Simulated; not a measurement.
# KBe3Zn: what a guessed cell relaxes into

Aim: relax a trial structure of KBe3Zn and see where it ends.

Program: an electronic-structure code. Level of theory: DFT PBE, scalar-relativistic, plane waves, PAW. These are calculated values, not measurements.

2 further runs of the same task are left out: 1 that didn't finish, 1 set aside as unsound or not needed.

## (1) The starting structure

Symmetry: Pm-3m, No. 221, cubic system. Conventional cell: a = 4.142 Å, b = 4.142 Å, c = 4.142 Å, α = 90.00°, β = 90.00°, γ = 90.00°. K (site symmetry m-3m) is surrounded by 12 Be at 2.93 Å. Be (site symmetry 4/mmm) is surrounded by 2 Zn at 2.07 Å. Around Zn (site symmetry m-3m) lie 6 Be at 2.07 Å.

Coordinates:

```cif
data_structure
_symmetry_space_group_name_H-M 'P 1'
_symmetry_Int_Tables_number 1
_cell_length_a 4.1424
_cell_length_b 4.1424
_cell_length_c 4.1424
_cell_angle_alpha 90.000
_cell_angle_beta 90.000
_cell_angle_gamma 90.000
_cell_volume 71.08
loop_
_atom_site_label
_atom_site_type_symbol
_atom_site_fract_x
_atom_site_fract_y
_atom_site_fract_z
_atom_site_occupancy
K1 K 0.00000 0.00000 0.00000 1
Be1 Be 0.00000 0.50000 0.50000 1
Be2 Be 0.50000 0.50000 0.00000 1
Be3 Be 0.50000 0.00000 0.50000 1
Zn1 Zn 0.50000 0.50000 0.50000 1
```

A structure generator made this guess: species swapped into a database cell of Fe3RhN (Pm-3m, No. 221), with Be on the Fe sites, K on the Rh sites and Zn on the N sites. Lengths come from tabulated atomic sizes and are only a guess.

## (2) The guess as it stands, on a coarse mesh

Input file input.yaml:

```yaml
crystal:
  lattice:
    - [4.14242187, 0.0, 0.0]
    - [0.0, 4.14242187, 0.0]
    - [0.0, 0.0, 4.14242187]
  atoms:
    - { symbol: K, position: [0.0, 0.0, 0.0] }
    - { symbol: Be, position: [0.0, 0.5, 0.5] }
    - { symbol: Be, position: [0.5, 0.5, 0.0] }
    - { symbol: Be, position: [0.5, 0.0, 0.5] }
    - { symbol: Zn, position: [0.5, 0.5, 0.5] }
basis:
  ecutwfc: 420
kpoints:
  mp_grid: { grid: [4, 4, 4] }
hamiltonian:
  xc: pbe
scf:
  occupations: { method: gaussian, width: 0.1 }
  lower_state_search: "off"
output:
  forces: true
  stress: true
  eigenvalues: true
```

Command:

```bash
$ dft run input.yaml --threads 1 --pin off --max-ram 2048MiB --backend cpu --events-out ev --progress --plain --runs-dir out
```

The program printed (excerpt; [...] marks lines left out):

```text
Warning: RAYON_NUM_THREADS=1 ignored (pool sized by the plan → 1); use --threads N
[...]
Pseudopotentials: kind: paw
Pseudopotential: K, paw, valence charge 9, recommended cutoff 420 eV (normal), K.paw
Pseudopotential: Be, paw, valence charge 2, recommended cutoff 420 eV (normal), Be.paw
Pseudopotential: Zn, paw, valence charge 12, recommended cutoff 420 eV (normal), Zn.paw
Functional definition: PBE
[...]
Crystal: 5 atoms, lattice volume = 71.083 Å³
Basis set: ecut = 420 eV, 1357 PW (Γ), exchange–correlation on 60×60×60 points (8 copies of the dense FFT grid, shifted against one another)
Bands: 19, of which v1, the nominal top of the filled ones, is band 14 counted from 1 (13 counted from 0)
Symmetry: 48 space group operations
Space group: Pm-3m (ITA 221), of the structure as read, at distance tolerance 4.1e-5 Å
k-points: 10 of 64
[...]
SCF iter   1: F=—  HF=-5130.472869 eV  |F-HF|=—  |Δ(HF+E_count)|=         —  Δρ=3.96e-3  dr2=1.10e-2  ethr=1.77e-3  ⟨swp⟩=6.6  Hψ=988  notcnv=0
[...]
SCF iter   7: F=-5130.467587 eV  HF=-5130.467587 eV  |F-HF|=4.53e-8  |Δ(HF+E_count)|=   1.41e-7  Δρ=1.17e-5  dr2=5.65e-8  ethr=3.70e-10  ⟨swp⟩=6.4  Hψ=816  notcnv=0
[...]
SCF converged after 7 iterations
Free energy (F): -5130.467587 eV
[...]
E sigma→0 (E₀):  -5130.462747 eV
Entropy (-TS):   -0.009681 eV (-1.936 meV/atom)
Fermi energy:    7.593660 eV
[...]
--- Forces (eV/Å), atoms counted from 1 ---
  atom   1  K     -0.00000000     0.00000000     0.00000000
  atom   2  Be    -0.00000000     0.00000000     0.00000000
  atom   3  Be    -0.00000000    -0.00000000     0.00000000
  atom   4  Be    -0.00000000     0.00000000     0.00000000
  atom   5  Zn     0.00000000     0.00000000     0.00000000
[...]
--- Stress (GPa, compression-positive) ---
       14.340744       0.000000       0.000000
       -0.000000      14.340744       0.000000
        0.000000       0.000000      14.340744
  P = ⅓ Tr σ = 14.3407 GPa (143.407 kbar)
--- Band table (eV; the first three rows and the last of 10) ---
  k-point 0: bands = ["-22.6154", "-6.2398", "-6.2398", "-6.2398", "-1.0337", "-1.0337", "-1.0083", "-0.6792", "-0.6792", "-0.6792", "5.6329", "5.6329", "5.6329", "7.9310", "7.9310", "11.0655", "12.1247", "12.1247", "12.1247"]
[...]
```

It took 0.89 s on 1 thread of Intel Xeon Platinum 8488C (Sapphire Rapids), shared host; peak memory 0.38 GiB.

The probe gives pressure 14.3 GPa, largest force 0.00 eV/Å, gap on this mesh none (metal). A cheap, loose relaxation comes first.

## (3) A loose first relaxation

input.yaml, as its differences from that of step 2:

```diff
@@ -24 +24,6 @@
   eigenvalues: true
+relax:
+  adjacent_minimum: "off"
+  f_tol: 0.04
+  max_steps: 70
+  cell: { stress_tol: 0.4 }
```

Command:

```bash
$ dft run input.yaml --threads 1 --pin off --max-ram 2048MiB --backend cpu --events-out ev --progress --plain --runs-dir out
```

The program printed:

```text
Warning: RAYON_NUM_THREADS=1 ignored (pool sized by the plan → 1); use --threads N
Engine: dft, x86_64-unknown-linux-gnu
[... 5 set-up lines as earlier in the session ...]
  parameter kappa = 0.804
  parameter beta = 0.06672455060314922
  exchange = pbe_x(kappa = kappa, mu = beta*pi^2/3)
  correlation = pbe_c(beta = beta)
Crystal: 5 atoms, lattice volume = 71.083 Å³
Basis set: ecut = 420 eV, 1357 PW (Γ), exchange–correlation on 60×60×60 points (8 copies of the dense FFT grid, shifted against one another)
Bands: 19, of which v1, the nominal top of the filled ones, is band 14 counted from 1 (13 counted from 0)
[... 2 set-up lines as earlier in the session ...]
k-points: 10 of 64
Non-local potential: K, projectors of the file, l = 0: 3, l = 1: 2, l = 2: 2
Non-local potential: Be, projectors of the file, l = 0: 2, l = 1: 2, l = 2: 1
Non-local potential: Zn, projectors of the file, l = 0: 2, l = 1: 2, l = 2: 3, l = 3: 1
PAW form: soft (Blöchl's): semilocal exchange-correlation on the pseudo side does not see the compensation charge
PAW one-centre angular grid: K, 110 points (default); XC on 64 Gauss nodes
PAW one-centre angular grid: Be, 110 points (default); XC on 64 Gauss nodes
PAW one-centre angular grid: Zn, 590 points (default); XC on 64 Gauss nodes
Initial density: superposition of atomic densities (neutral atoms: chi_scale 0, normalization atom), corrected by the library's trained network
Initial wavefunctions: pseudopotential atomic-orbital guess
Functional: x = pbe(κ = 0.804, μ = 0.2195149727645171), c = pbe(β = 0.06672455060314922)
SCF iter   1: F=—  HF=-5130.472869 eV  |F-HF|=—  |Δ(HF+E_count)|=         —  Δρ=3.96e-3  dr2=1.10e-2  ethr=1.77e-3  ⟨swp⟩=6.6  Hψ=988  notcnv=0
preconditioner: auto → Resta (q_TF=auto, 2.322 Å⁻¹)  ε∞=4.9  [insulator: Δε(μ)=0.263 eV  Ē_g=11.170 eV  σ=0.100 eV  W_gap=0.67  n_scr=18 (ndim 8)  ℏωp=22.0 eV  f_vac=0.000  D(μ)=1.94/eV (n_scr^D=18)  ε∞_Penn≈4.9]
SCF iter   2: F=—  HF=-5130.469094 eV  |F-HF|=—  |Δ(HF+E_count)|=   3.78e-3  Δρ=1.71e-3  dr2=2.89e-3  ethr=4.09e-5  ⟨swp⟩=2.1  Hψ=346  notcnv=0
SCF iter   3: F=—  HF=-5130.468281 eV  |F-HF|=—  |Δ(HF+E_count)|=   8.13e-4  Δρ=1.48e-3  dr2=1.57e-3  ethr=1.07e-5  ⟨swp⟩=2.2  Hψ=250  notcnv=0  defer=1
SCF iter   4: F=—  HF=-5130.467794 eV  |F-HF|=—  |Δ(HF+E_count)|=   4.87e-4  Δρ=4.49e-4  dr2=1.12e-4  ethr=5.81e-6  ⟨swp⟩=2.0  Hψ=277  notcnv=0  defer=1
SCF iter   5: F=—  HF=-5130.467772 eV  |F-HF|=—  |Δ(HF+E_count)|=   2.19e-5  Δρ=5.33e-5  dr2=3.52e-6  ethr=4.16e-7  ⟨swp⟩=2.5  Hψ=318  notcnv=0  defer=1
SCF iter   6: F=—  HF=-5130.467587 eV  |F-HF|=—  |Δ(HF+E_count)|=   1.85e-4  Δρ=2.07e-5  dr2=2.41e-7  ethr=1.30e-8  ⟨swp⟩=2.0  Hψ=311  notcnv=0  defer=1
SCF iter   7: F=-5130.467587 eV  HF=-5130.467587 eV  |F-HF|=4.53e-8  |Δ(HF+E_count)|=   1.41e-7  Δρ=1.17e-5  dr2=5.65e-8  ethr=3.70e-10  ⟨swp⟩=6.4  Hψ=816  notcnv=0
SCF 1 converged in 7 iterations: F = -5130.467587 eV  dr2 = 5.65e-8
relax step   1: F+E_penalty+E_count = -5130.46758735 eV  Δ(F+E_penalty+E_count) = +0.000e0 eV  max|allowed force component| = 6.952e-29 eV/Å  Δτ_max = 0.0000 Å  P = +14.341 GPa  Ω = 71.083 Å³  (7 SCF iters, dr2 threshold 1.00e-7 eV, accepted)
Crystal: 5 atoms, lattice volume = 80.030 Å³
Basis set: ecut = 420 eV, 1551 PW (Γ), exchange–correlation on 60×60×60 points (8 copies of the dense FFT grid, shifted against one another)
Initial density: handed on by an earlier stage of this run
Initial wavefunctions: those handed on with the density
iter 1 solved again at ethr=8.30e-4 eV; its pass at ethr=3.10e-3 eV (dr2=2.24e-1 eV) is discarded
SCF iter   1: F=—  HF=-5131.038150 eV  |F-HF|=—  |Δ(HF+E_count)|=         —  Δρ=1.94e-2  dr2=2.24e-1  ethr=8.30e-4  ⟨swp⟩=1.0  Hψ=1281  notcnv=0
preconditioner: auto → Resta (q_TF=auto, 2.276 Å⁻¹)  ε∞=4.6  [insulator: Δε(μ)=0.256 eV  Ē_g=10.999 eV  σ=0.100 eV  W_gap=0.67  n_scr=18 (ndim 8)  ℏωp=20.8 eV  f_vac=0.000  D(μ)=1.95/eV (n_scr^D=18)  ε∞_Penn≈4.6]
SCF iter   2: F=—  HF=-5130.990822 eV  |F-HF|=—  |Δ(HF+E_count)|=   4.73e-2  Δρ=7.15e-3  dr2=2.62e-2  ethr=8.29e-4  ⟨swp⟩=2.9  Hψ=358  notcnv=0
SCF iter   3: F=—  HF=-5130.972345 eV  |F-HF|=—  |Δ(HF+E_count)|=   1.85e-2  Δρ=3.77e-3  dr2=1.34e-2  ethr=9.69e-5  ⟨swp⟩=2.0  Hψ=368  notcnv=0  defer=1
SCF iter   4: F=—  HF=-5130.967855 eV  |F-HF|=—  |Δ(HF+E_count)|=   4.49e-3  Δρ=1.12e-3  dr2=1.20e-3  ethr=4.95e-5  ⟨swp⟩=2.2  Hψ=289  notcnv=0  defer=1
SCF iter   5: F=—  HF=-5130.967773 eV  |F-HF|=—  |Δ(HF+E_count)|=   8.22e-5  Δρ=2.56e-4  dr2=5.34e-5  ethr=4.44e-6  ⟨swp⟩=2.0  Hψ=280  notcnv=0  defer=1
SCF iter   6: F=—  HF=-5130.967802 eV  |F-HF|=—  |Δ(HF+E_count)|=   2.87e-5  Δρ=5.66e-5  dr2=2.72e-6  ethr=1.98e-7  ⟨swp⟩=2.6  Hψ=317  notcnv=0  defer=1
SCF iter   7: F=-5130.967802 eV  HF=-5130.967802 eV  |F-HF|=4.34e-9  |Δ(HF+E_count)|=   1.13e-7  Δρ=7.90e-6  dr2=3.76e-8  ethr=1.85e-9  ⟨swp⟩=7.8  Hψ=1018  notcnv=0
SCF 2 converged in 7 iterations: F = -5130.967802 eV  dr2 = 3.76e-8
relax step   2: F+E_penalty+E_count = -5130.96780166 eV  Δ(F+E_penalty+E_count) = -5.002e-1 eV  max|allowed force component| = 9.973e-30 eV/Å  Δτ_max = 0.0000 Å  P = +4.506 GPa  Ω = 80.030 Å³  energy of the carried Pulay correction = -1.947e-3 eV  (7 SCF iters, dr2 threshold 5.00e-7 eV, accepted)
Crystal: 5 atoms, lattice volume = 84.920 Å³
Basis set: ecut = 420 eV, 1647 PW (Γ), exchange–correlation on 60×60×60 points (8 copies of the dense FFT grid, shifted against one another)
iter 1 solved again at ethr=1.75e-4 eV; its pass at ethr=3.10e-3 eV (dr2=4.73e-2 eV) is discarded
SCF iter   1: F=—  HF=-5131.062292 eV  |F-HF|=—  |Δ(HF+E_count)|=         —  Δρ=8.95e-3  dr2=5.02e-2  ethr=1.75e-4  ⟨swp⟩=1.8  Hψ=1281  notcnv=0
preconditioner: auto → Resta (q_TF=auto, 2.254 Å⁻¹)  ε∞=4.6  [insulator: Δε(μ)=0.193 eV  Ē_g=10.601 eV  σ=0.100 eV  W_gap=0.65  n_scr=18 (ndim 8)  ℏωp=20.1 eV  f_vac=0.000  D(μ)=2.00/eV (n_scr^D=18)  ε∞_Penn≈4.6]
SCF iter   2: F=—  HF=-5131.052483 eV  |F-HF|=—  |Δ(HF+E_count)|=   9.81e-3  Δρ=3.39e-3  dr2=5.91e-3  ethr=1.75e-4  ⟨swp⟩=2.1  Hψ=330  notcnv=0
SCF iter   3: F=—  HF=-5131.048036 eV  |F-HF|=—  |Δ(HF+E_count)|=   4.45e-3  Δρ=1.66e-3  dr2=2.75e-3  ethr=2.19e-5  ⟨swp⟩=2.5  Hψ=382  notcnv=0
SCF iter   4: F=—  HF=-5131.047051 eV  |F-HF|=—  |Δ(HF+E_count)|=   9.85e-4  Δρ=4.55e-4  dr2=2.16e-4  ethr=1.02e-5  ⟨swp⟩=2.2  Hψ=251  notcnv=0
SCF iter   5: F=—  HF=-5131.047292 eV  |F-HF|=—  |Δ(HF+E_count)|=   2.41e-4  Δρ=1.05e-4  dr2=9.01e-6  ethr=8.02e-7  ⟨swp⟩=2.0  Hψ=280  notcnv=0
SCF iter   6: F=—  HF=-5131.047291 eV  |F-HF|=—  |Δ(HF+E_count)|=   1.36e-6  Δρ=2.86e-5  dr2=6.11e-7  ethr=3.34e-8  ⟨swp⟩=2.4  Hψ=290  notcnv=0
SCF iter   7: F=-5131.047291 eV  HF=-5131.047291 eV  |F-HF|=2.17e-9  |Δ(HF+E_count)|=   5.49e-8  Δρ=2.85e-6  dr2=5.94e-9  ethr=1.85e-9  ⟨swp⟩=6.8  Hψ=924  notcnv=0
SCF 3 converged in 7 iterations: F = -5131.047291 eV  dr2 = 5.94e-9
relax step   3: F+E_penalty+E_count = -5131.04729090 eV  Δ(F+E_penalty+E_count) = -7.949e-2 eV  max|allowed force component| = 5.022e-30 eV/Å  Δτ_max = 0.0000 Å  P = +0.929 GPa  Ω = 84.920 Å³  energy of the carried Pulay correction = -2.917e-3 eV  (7 SCF iters, dr2 threshold 5.00e-7 eV, accepted)
Crystal: 5 atoms, lattice volume = 86.538 Å³
Basis set: ecut = 420 eV, 1743 PW (Γ), exchange–correlation on 60×60×60 points (8 copies of the dense FFT grid, shifted against one another)
iter 1 solved again at ethr=1.80e-5 eV; its pass at ethr=3.10e-3 eV (dr2=4.86e-3 eV) is discarded
SCF iter   1: F=—  HF=-5131.052392 eV  |F-HF|=—  |Δ(HF+E_count)|=         —  Δρ=2.73e-3  dr2=4.75e-3  ethr=1.80e-5  ⟨swp⟩=1.9  Hψ=1197  notcnv=0
preconditioner: auto → Resta (q_TF=auto, 2.247 Å⁻¹)  ε∞=4.7  [insulator: Δε(μ)=0.172 eV  Ē_g=10.429 eV  σ=0.100 eV  W_gap=0.64  n_scr=18 (ndim 8)  ℏωp=20.0 eV  f_vac=0.000  D(μ)=2.04/eV (n_scr^D=18)  ε∞_Penn≈4.7]
SCF iter   2: F=—  HF=-5131.051474 eV  |F-HF|=—  |Δ(HF+E_count)|=   9.18e-4  Δρ=9.89e-4  dr2=5.07e-4  ethr=1.76e-5  ⟨swp⟩=2.6  Hψ=289  notcnv=0
SCF iter   3: F=—  HF=-5131.051081 eV  |F-HF|=—  |Δ(HF+E_count)|=   3.94e-4  Δρ=5.00e-4  dr2=2.48e-4  ethr=1.88e-6  ⟨swp⟩=2.6  Hψ=318  notcnv=0
SCF iter   4: F=—  HF=-5131.051323 eV  |F-HF|=—  |Δ(HF+E_count)|=   2.42e-4  Δρ=1.34e-4  dr2=2.05e-5  ethr=9.18e-7  ⟨swp⟩=2.2  Hψ=258  notcnv=0
SCF iter   5: F=—  HF=-5131.051321 eV  |F-HF|=—  |Δ(HF+E_count)|=   1.50e-6  Δρ=2.31e-5  dr2=6.84e-7  ethr=7.58e-8  ⟨swp⟩=2.0  Hψ=287  notcnv=0
SCF iter   6: F=-5131.051321 eV  HF=-5131.051321 eV  |F-HF|=3.61e-10  |Δ(HF+E_count)|=   7.30e-8  Δρ=6.15e-6  dr2=3.28e-8  ethr=1.85e-9  ⟨swp⟩=5.9  Hψ=932  notcnv=0
SCF 4 converged in 6 iterations: F = -5131.051321 eV  dr2 = 3.28e-8
relax step   4: F+E_penalty+E_count = -5131.05132116 eV  Δ(F+E_penalty+E_count) = -4.030e-3 eV  max|allowed force component| = 1.517e-29 eV/Å  Δτ_max = 0.0000 Å  P = -0.056 GPa  Ω = 86.538 Å³  energy of the carried Pulay correction = -3.225e-3 eV  (6 SCF iters, dr2 threshold 5.00e-7 eV, accepted)
Initial wavefunctions: pseudopotential atomic-orbital guess (no wavefunctions were taken with the density)
iter 1 solved again at ethr=9.52e-7 eV; its pass at ethr=3.10e-3 eV (dr2=2.57e-4 eV) is discarded
SCF iter   1: F=—  HF=-5131.053034 eV  |F-HF|=—  |Δ(HF+E_count)|=         —  Δρ=9.54e-4  dr2=2.08e-5  ethr=9.52e-7  ⟨swp⟩=2.3  Hψ=1398  notcnv=0
preconditioner: auto → Resta (q_TF=auto, 2.247 Å⁻¹)  ε∞=4.7  [insulator: Δε(μ)=0.172 eV  Ē_g=10.383 eV  σ=0.100 eV  W_gap=0.64  n_scr=18 (ndim 8)  ℏωp=20.0 eV  f_vac=0.000  D(μ)=2.04/eV (n_scr^D=18)  ε∞_Penn≈4.7]
SCF iter   2: F=—  HF=-5131.056646 eV  |F-HF|=—  |Δ(HF+E_count)|=   3.61e-3  Δρ=5.01e-4  dr2=1.38e-5  ethr=7.69e-8  ⟨swp⟩=2.0  Hψ=286  notcnv=0
SCF iter   3: F=—  HF=-5131.057529 eV  |F-HF|=—  |Δ(HF+E_count)|=   8.84e-4  Δρ=2.20e-4  dr2=1.93e-6  ethr=5.13e-8  ⟨swp⟩=2.0  Hψ=245  notcnv=0
SCF iter   4: F=—  HF=-5131.057748 eV  |F-HF|=—  |Δ(HF+E_count)|=   2.18e-4  Δρ=1.14e-5  dr2=2.57e-8  ethr=7.14e-9  ⟨swp⟩=2.0  Hψ=287  notcnv=0
SCF iter   5: F=—  HF=-5131.057748 eV  |F-HF|=—  |Δ(HF+E_count)|=   4.20e-7  Δρ=2.93e-6  dr2=4.11e-9  ethr=1.19e-11  ⟨swp⟩=4.3  Hψ=641  notcnv=0
SCF iter   6: F=-5131.057748 eV  HF=-5131.057748 eV  |F-HF|=8.88e-9  |Δ(HF+E_count)|=   5.33e-9  Δρ=1.86e-6  dr2=1.07e-9  ethr=1.19e-11  ⟨swp⟩=4.0  Hψ=563  notcnv=0
SCF 5 converged in 6 iterations: F = -5131.057748 eV  dr2 = 1.07e-9
relax step   5: F+E_penalty+E_count = -5131.05774818 eV  Δ(F+E_penalty+E_count) = -6.427e-3 eV  max|allowed force component| = 5.042e-30 eV/Å  Δτ_max = 0.0000 Å  P = +0.038 GPa  Ω = 86.538 Å³  stress off target by 3.85e-2 GPa  SCF on the basis re-selected at this cell (its energy is not comparable with the rows above)  (6 SCF iters)
basis re-selected at this cell: Δ(F+E_penalty+E_count) = -6.427e-3 eV, ΔP = +0.094 GPa vs the last step (what re-selecting the basis moved, of the pressure what is left beyond the Pulay correction that the steps carried, after the strain that the cell walked since its last selection, with what the two solves' SCF thresholds leave and, on support functions, any second-order correction that the steps lacked; it is no measure of the basis error at this ecutwfc). This SCF's stress stands 3.85e-2 GPa from its target on what of the cell is left free (relax.cell.stress_tol is 4.00e-1 GPa) and its largest allowed force component is 5.04e-30 eV/Å (relax.f_tol is 4.00e-2 eV/Å): within both
SCF converged after 6 iterations
Free energy (F): -5131.057748 eV
Harris-Foulkes:  -5131.057748 eV  (|F-HF|=8.88e-9)
Internal energy: -5131.047565 eV  (E = F + TS)
E sigma→0 (E₀):  -5131.052657 eV
Entropy (-TS):   -0.010183 eV (-2.037 meV/atom)
Fermi energy:    5.792329 eV
--- Per-component energies (eV) ---
  E_band       = -96.711056
  E_kinetic    = 437.045050
  E_local      = -2657.630739  (includes V_loc(G=0)·N_el)
  E_nonlocal   = 628.544051
  E_hartree    = 1090.563932
  E_xc         = -328.980384
  E_vxc        = -275.827160  (∫ρ·V_xc dr)
  E_paw        = -2776.428788  (= ΣΔE_a)
  E_vpaw       = -409.968294  (= ΣTr[D̂ρ^β])
  E_aug_tail   = -0.000352  (compensation charges beyond the density's cutoff)
  E_ewald      = -1524.160335
  E_smearing   = -0.010183  (= −TS)
  E_closure    = 0.000000  (closes the sum)
  Σ components = -5131.057748   (vs F -5131.057748, Δ=0.00e0)
--- Forces (eV/Å), atoms counted from 1 ---
  atom   1  K      0.00000000     0.00000000     0.00000000
  atom   2  Be    -0.00000000    -0.00000000     0.00000000
  atom   3  Be    -0.00000000     0.00000000     0.00000000
  atom   4  Be     0.00000000    -0.00000000     0.00000000
  atom   5  Zn    -0.00000000     0.00000000     0.00000000
  max |Σ_I F_I| component: 6.34e-30 eV/Å
--- Stress (GPa, compression-positive) ---
        0.038465      -0.000000      -0.000000
       -0.000000       0.038465       0.000000
       -0.000000       0.000000       0.038465
  P = ⅓ Tr σ = 0.0385 GPa (0.385 kbar)
--- Band table (eV; the first three rows and the last of 10) ---
  k-point 0: bands = ["-24.5399", "-8.1137", "-8.1137", "-8.1137", "-2.2462", "-2.2462", "-2.0500", "-1.9586", "-1.9586", "-1.9586", "4.0807", "4.0807", "4.0807", "5.9354", "5.9354", "8.3242", "9.8277", "9.8277", "9.8277"]
  k-point 1: bands = ["-24.5378", "-8.1821", "-8.1060", "-8.1060", "-2.2442", "-2.2414", "-1.9746", "-1.9746", "-1.9575", "-1.6556", "2.3312", "4.2472", "4.2472", "6.2291", "7.1811", "8.6790", "8.8035", "8.8035", "10.0611"]
  k-point 2: bands = ["-24.5356", "-8.2482", "-8.0982", "-8.0982", "-2.2431", "-2.2366", "-1.9903", "-1.9903", "-1.9563", "-1.0327", "1.0160", "4.4339", "4.4339", "6.8935", "7.4737", "8.0692", "8.1988", "8.1988", "9.9439"]
  k-point 9: bands = ["-24.5272", "-8.1983", "-8.1983", "-8.1983", "-2.2285", "-2.2285", "-2.0324", "-2.0324", "-2.0324", "0.0574", "2.6198", "2.6198", "2.6198", "5.3361", "5.3361", "5.3361", "10.9714", "12.4650", "12.4650"]
--- Relaxed structure (4 steps of the walk, 4 accepted, 1 SCFs on fresh bases) ---
  F+E_penalty+E_count = -5131.05774818 eV   max|allowed force component| = 5.042e-30 eV/Å   (the final SCF, on the basis selected at the relaxed cell)
  cell:  # Å, volume = 86.5384 Å³
    - [4.423196287446556, 6.419766481290788e-35, -1.5407439555097885e-33]
    - [6.419766481290788e-35, 4.423196287446555, -1.2839532962581572e-34]
    - [-1.2839532962581573e-33, -1.2839532962581572e-34, 4.423196287446556]
  atoms:
    - { symbol: K, position: [-2.8864310411782544e-35, -3.947049158743728e-36, 2.9058030615551704e-37] }
    - { symbol: Be, position: [1.1816932450617073e-35, 0.5, 0.5] }
    - { symbol: Be, position: [0.5, 0.5, -1.937202040954188e-37] }
    - { symbol: Be, position: [0.5, 8.959559440479018e-37, 0.5] }
    - { symbol: Zn, position: [0.5, 0.5, 0.5] }
```

Run time: 6.1 s. Hardware: 1 thread of Intel Xeon Platinum 8488C (Sapphire Rapids), shared host; peak memory 0.4 GiB.

Step by step:

| step | E - E(step 1) (eV/cell) | largest force component (eV/Å) | pressure (GPa) | volume (Å³) |
| --- | --- | --- | --- | --- |
| 1 | 0.0000 | 0.0000 | 14.34 | 71.08 |
| 2 | -0.5002 | 0.0000 | 4.51 | 80.03 |
| 3 | -0.5797 | 0.0000 | 0.93 | 84.92 |
| 4 | -0.5837 | 0.0000 | -0.06 | 86.54 |
| 5 | -0.5902 | 0.0000 | 0.04 | 86.54 |

Step 1 is the start. Step 5 repeats the geometry before it on a plane-wave basis chosen anew for that cell, so its energy need not be comparable with the rows above.

|  | before | after | change |
| --- | --- | --- | --- |
| a (Å) | 4.142 | 4.423 | +6.8 % |
| b (Å) | 4.142 | 4.423 | +6.8 % |
| c (Å) | 4.142 | 4.423 | +6.8 % |
| volume (Å³/atom) | 14.22 | 17.31 | +21.7 % |
| shortest distance (Å) | 2.071 | 2.212 | +6.8 % |
| space group (0.01 Å) | Pm-3m | Pm-3m | same |

Forces and stress were held to the start's 48 operations: a distortion of lower symmetry was not tested.

(Continued in part 2 of 2.)
